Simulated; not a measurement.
# ZnS: rattled cells

This session takes ZnS and sets out to see what random moves of the atoms cost.

Program: an electronic-structure code. Level of theory: DFT r2SCAN, scalar-relativistic, plane waves, PAW. These are calculated values, not measurements.

### 1 The starting structure

Symmetry: P6_3mc, No. 186, hexagonal system. The conventional cell has a = 3.823 Å, b = 3.823 Å, c = 12.520 Å, α = 90.00°, β = 90.00°, γ = 120.00°. Zn (site symmetry 3m) has 4 S at 2.34 to 2.35 Å in its first shell of neighbours. S (site symmetry 3m) is surrounded by 4 Zn at 2.34 to 2.35 Å.

Structure file:

```
Zn S
1.0
     3.82270    0.00000    0.00000
    -1.91135    3.31056    0.00000
     0.00000    0.00000   12.52000
Zn S
4 4
Direct
  0.00000 0.00000 0.00000
  0.00000 0.00000 0.50000
  0.33333 0.66667 0.25000
  0.66667 0.33333 0.75000
  0.00000 0.00000 0.18750
  0.00000 0.00000 0.68750
  0.33333 0.66667 0.43750
  0.66667 0.33333 0.93750
```

No relaxation comes first: the listed cell is the starting point.

### 2 The reference cell

The reference gives a free energy of -16933.7820 eV, pressure -0.89 GPa, largest force 0.043 eV/Å and gap on the mesh 2.69 eV. It was computed beforehand with the settings of the runs below.

### 3 The scan: rattled cells

All atoms are moved at random with no net shift, in some cells together with a random strain.

### 4 At rms move = 0.414 Å

File input.yaml:

```yaml
crystal:
  lattice:
    - [3.7376082103, 0.037812943, 0.0695642031]
    - [-1.8360571359, 3.2058767204, 0.0179532505]
    - [0.2278346091, 0.1994367094, 11.9867779211]
  atoms:
    - { symbol: Zn, position: [-0.0309490185, -0.0159319851, 0.0137491933] }
    - { symbol: Zn, position: [0.0275286549, 0.0232139677, 0.4833136877] }
    - { symbol: Zn, position: [0.3469228155, 0.7517114952, 0.2209787892] }
    - { symbol: Zn, position: [0.5788887119, 0.1691451795, 0.7745729409] }
    - { symbol: S, position: [-0.0390853838, -0.053438398, 0.2100591064] }
    - { symbol: S, position: [0.019208611, 0.0025832217, 0.6996843861] }
    - { symbol: S, position: [0.2749185393, 0.7362676747, 0.4187502046] }
    - { symbol: S, position: [0.8225670697, 0.3864488443, 0.9288916919] }
basis:
  ecutwfc: 500
kpoints:
  mp_grid: { grid: [6, 6, 2] }
hamiltonian:
  xc: r2scan
scf:
  occupations: { method: gaussian, width: 0.05 }
output:
  forces: true
  stress: true
  eigenvalues: true
```

The run is started by

```console
$ dft run input.yaml --threads 2 --pin off --max-ram 5120MiB --backend cpu --events-out ev --progress --plain --runs-dir out
```

The log of the run, cut to the lines that bear on the results:

```text
Warning: RAYON_NUM_THREADS=2 ignored (pool sized by the plan → 2); use --threads N
[...]
Pseudopotentials: kind: paw
Pseudopotential: Zn, paw, valence charge 12, recommended cutoff 500 eV (meta_gga), Zn.paw
Pseudopotential: S, paw, valence charge 6, recommended cutoff 500 eV (meta_gga), S.paw
Functional definition: r2SCAN
[...]
Crystal: 8 atoms, lattice volume = 144.372 Å³
Basis set: ecut = 500 eV, 3661 PW (Γ), exchange–correlation on 120×108×360 points (64 copies of the dense FFT grid, shifted against one another)
Bands: 44, of which v1, the nominal top of the filled ones, is band 36 counted from 1 (35 counted from 0)
Symmetry: 1 space group operations
Space group: P1 (ITA 1), of the structure as read, at distance tolerance 5.2e-5 Å
k-points: 40 of 72 (time reversal used)
[...]
SCF iter   1: F=—  HF=-16928.569781 eV  |F-HF|=—  |Δ(HF+E_count)|=         —  Δρ=1.57e-2  dr2=1.78e-1  dr2_τ=6.40e-2  ethr=1.77e-3  ⟨swp⟩=7.7  Hψ=8455  notcnv=0  defer=9
[...]
SCF iter  10: F=-16928.593665 eV  HF=-16928.593665 eV  |F-HF|=9.17e-10  |Δ(HF+E_count)|=   4.14e-8  Δρ=2.15e-6  dr2=5.70e-9  dr2_τ=9.85e-11  ethr=1.07e-10  ⟨swp⟩=4.8  Hψ=6439  notcnv=0
[...]
SCF converged after 10 iterations
Free energy (F): -16928.593665 eV
[...]
E sigma→0 (E₀):  -16928.593665 eV
Fermi energy:    8.319297 eV
[...]
--- Forces (eV/Å), atoms counted from 1 ---
  atom   1  Zn     1.29957278    -0.81253602     0.59034906
  atom   2  Zn    -6.10902010     3.85355003     3.76025153
  atom   3  Zn     3.05731010    -3.40346432     1.48125036
  atom   4  Zn     0.04058587     0.49098877    -1.85951462
  atom   5  S     -3.23216709     3.57129323    -2.71499316
  atom   6  S     -0.68350789    -1.12853538    -2.15456262
  atom   7  S      6.64377659    -4.09961266    -1.44547643
  atom   8  S     -1.01652815     1.52832130     2.34268082
[...]
--- Stress (GPa, compression-positive) ---
       33.676437     -10.766024      -1.203220
      -10.766024       9.526035       3.800735
       -1.203220       3.800735      12.404164
  P = ⅓ Tr σ = 18.5355 GPa (185.355 kbar)
--- Band table (eV; the first three rows and the last of 40) ---
[...]
```

Wall time 26 s (2 threads of Arm Neoverse V2, shared host); peak memory 0.72 GiB.

### 5 Point rms move = 0.127 Å

File input.yaml:

```yaml
crystal:
  lattice:
    - [3.7642782015, 0.036665178, 0.0825883036]
    - [-1.8503861252, 3.3529696023, -0.0287775709]
    - [0.2704907558, 0.047335717, 12.7135774675]
  atoms:
    - { symbol: Zn, position: [0.0200529728, 0.0373821448, -0.0096846658] }
    - { symbol: Zn, position: [0.0078088171, 0.0139550761, 0.5001989794] }
    - { symbol: Zn, position: [0.3431683849, 0.7058577115, 0.2564583632] }
    - { symbol: Zn, position: [0.6686543885, 0.3240886318, 0.7459070752] }
    - { symbol: S, position: [0.0114955637, 0.0043884633, 0.1843686199] }
    - { symbol: S, position: [-0.0107775845, -0.0321032314, 0.68940879] }
    - { symbol: S, position: [0.3163770865, 0.6142127834, 0.4464951255] }
    - { symbol: S, position: [0.643220371, 0.3322184205, 0.9368477127] }
basis:
  ecutwfc: 500
kpoints:
  mp_grid: { grid: [6, 6, 2] }
hamiltonian:
  xc: r2scan
scf:
  occupations: { method: gaussian, width: 0.05 }
output:
  forces: true
  stress: true
  eigenvalues: true
```

The run is started by

```console
$ dft run input.yaml --threads 2 --pin off --max-ram 5120MiB --backend cpu --events-out ev --progress --plain --runs-dir out
```

The log of the run, cut to the lines that bear on the results:

```text
Warning: RAYON_NUM_THREADS=2 ignored (pool sized by the plan → 2); use --threads N
[...]
[... 4 set-up lines as earlier in the session ...]
[...]
Crystal: 8 atoms, lattice volume = 161.250 Å³
Basis set: ecut = 500 eV, 4057 PW (Γ), exchange–correlation on 120×120×384 points (64 copies of the dense FFT grid, shifted against one another)
Bands: 44, of which v1, the nominal top of the filled ones, is band 36 counted from 1 (35 counted from 0)
[... 1 set-up line as earlier in the session ...]
Space group: P1 (ITA 1), of the structure as read, at distance tolerance 5.4e-5 Å
k-points: 40 of 72 (time reversal used)
[...]
SCF converged after 9 iterations
Free energy (F): -16933.188240 eV
[...]
E sigma→0 (E₀):  -16933.188240 eV
Fermi energy:    6.604642 eV
[...]
--- Forces (eV/Å), atoms counted from 1 ---
  atom   1  Zn    -1.08828345    -1.03399993     0.88830278
  atom   2  Zn    -0.02531290    -1.85368936     0.66356150
  atom   3  Zn     0.39824678    -0.59357144    -0.26409448
  atom   4  Zn    -0.25745182    -0.31987761     0.40681123
  atom   5  S     -0.44330193     0.43633660     0.25710539
  atom   6  S      0.19430140     0.38868498    -0.31990763
  atom   7  S      0.02838319     1.98478951    -0.95283092
  atom   8  S      1.19343110     0.99133991    -0.67895861
[...]
--- Stress (GPa, compression-positive) ---
        1.234213      -0.018231      -1.676960
       -0.018231       0.143172      -2.054725
       -1.676960      -2.054725      -3.804173
  P = ⅓ Tr σ = -0.8089 GPa (-8.089 kbar)
--- Band table (eV; the first three rows and the last of 40) ---
[...]
```

Wall time 30 s (2 threads of Arm Neoverse V2, shared host); peak memory 0.8 GiB.

### 6 At rms move = 0.254 Å

File input.yaml:

```yaml
crystal:
  lattice:
    - [3.8532660396, -0.0139317117, 0.0131723116]
    - [-1.938698236, 3.330379345, 0.0311071601]
    - [0.0431415631, 0.1425501223, 12.4859145814]
  atoms:
    - { symbol: Zn, position: [0.0209070635, -0.0321585704, 0.0150863406] }
    - { symbol: Zn, position: [0.0311032172, -0.0133117641, 0.5119393153] }
    - { symbol: Zn, position: [0.3556622712, 0.6724892898, 0.2352451187] }
    - { symbol: Zn, position: [0.6913452715, 0.2749551373, 0.7518645549] }
    - { symbol: S, position: [-0.0830254439, 0.0452375932, 0.1917786071] }
    - { symbol: S, position: [-0.0415093286, 0.0051167669, 0.6718091546] }
    - { symbol: S, position: [0.3625968963, 0.7076744652, 0.4321725667] }
    - { symbol: S, position: [0.6629200527, 0.3399970823, 0.940104342] }
basis:
  ecutwfc: 500
kpoints:
  mp_grid: { grid: [6, 6, 2] }
hamiltonian:
  xc: r2scan
scf:
  occupations: { method: gaussian, width: 0.05 }
output:
  forces: true
  stress: true
  eigenvalues: true
```

The run is started by

```console
$ dft run input.yaml --threads 2 --pin off --max-ram 5120MiB --backend cpu --events-out ev --progress --plain --runs-dir out
```

The log of the run, cut to the lines that bear on the results:

```text
[...]
SCF converged after 9 iterations
Free energy (F): -16931.358233 eV
[...]
E sigma→0 (E₀):  -16931.358233 eV
Fermi energy:    6.922326 eV
[...]
--- Forces (eV/Å), atoms counted from 1 ---
  atom   1  Zn    -0.49585822     0.38268783    -0.69561499
  atom   2  Zn    -0.08882817     0.33389346    -4.01977730
  atom   3  Zn    -3.60547035    -1.96565138     2.68006401
  atom   4  Zn    -2.47082897     1.53109112     0.87518764
  atom   5  S      3.96368943     1.94652371    -1.84299699
  atom   6  S      2.12844716    -1.32397194     3.24839254
  atom   7  S      0.23202288    -0.53875699    -0.07333183
  atom   8  S      0.33686825    -0.36581729    -0.17198051
[...]
--- Stress (GPa, compression-positive) ---
        4.356838       2.927866      -5.065449
        2.927866       2.264702      -0.103766
       -5.065449      -0.103765       5.144980
  P = ⅓ Tr σ = 3.9222 GPa (39.222 kbar)
--- Band table (eV; the first three rows and the last of 40) ---
[...]
```

Wall time 28 s (2 threads of Arm Neoverse V2, shared host); peak memory 0.8 GiB.

### 7 At rms move = 0.403 Å

File input.yaml:

```yaml
crystal:
  lattice:
    - [3.5342781279, -0.0138592337, 0.0739932835]
    - [-1.7791415124, 3.382153606, 0.1302487065]
    - [0.2423406014, 0.6324952919, 12.1542545309]
  atoms:
    - { symbol: Zn, position: [0.0910888017, 0.0982838898, 0.0447092036] }
    - { symbol: Zn, position: [-0.0851525101, -0.0715676684, 0.4766846834] }
    - { symbol: Zn, position: [0.3816331569, 0.6308172056, 0.2520657275] }
    - { symbol: Zn, position: [0.6351882549, 0.3323601368, 0.7242542376] }
    - { symbol: S, position: [-0.0087633931, 0.0518712802, 0.1823168224] }
    - { symbol: S, position: [-0.0750715808, 0.0187065547, 0.6694350396] }
    - { symbol: S, position: [0.2943558759, 0.6106475942, 0.4407413664] }
    - { symbol: S, position: [0.7667213945, 0.3288810072, 0.9597929194] }
basis:
  ecutwfc: 500
kpoints:
  mp_grid: { grid: [6, 6, 2] }
hamiltonian:
  xc: r2scan
scf:
  occupations: { method: gaussian, width: 0.05 }
output:
  forces: true
  stress: true
  eigenvalues: true
```

The run is started by

```console
$ dft run input.yaml --threads 2 --pin off --max-ram 5120MiB --backend cpu --events-out ev --progress --plain --runs-dir out
```

The log of the run, cut to the lines that bear on the results:

```text
[...]
SCF converged after 10 iterations
Free energy (F): -16926.783533 eV
[...]
E sigma→0 (E₀):  -16926.783533 eV
Fermi energy:    8.574511 eV
[...]
--- Forces (eV/Å), atoms counted from 1 ---
  atom   1  Zn     5.23327202    -0.55876154   -17.72749220
  atom   2  Zn     1.97688174     1.65526732     1.54913387
  atom   3  Zn    -1.77742159    -0.47446544     0.56542555
  atom   4  Zn    -2.31090682     1.62513194     2.04487489
  atom   5  S     -0.48590822    -0.59620453    18.70342163
  atom   6  S      2.64962346    -2.04679204    -0.36331242
  atom   7  S     -2.04209383    -1.39506929    -1.46638466
  atom   8  S     -3.24344654     1.79089338    -3.30567304
[...]
--- Stress (GPa, compression-positive) ---
       22.195083       0.192043      -3.729693
        0.192043       7.438427      -4.790862
       -3.729693      -4.790862      41.577094
  P = ⅓ Tr σ = 23.7369 GPa (237.369 kbar)
--- Band table (eV; the first three rows and the last of 40) ---
[...]
```

It took 31 s on 2 threads of Arm Neoverse V2, shared host; peak memory 0.72 GiB.

(Part 1 of 2 ends here.)
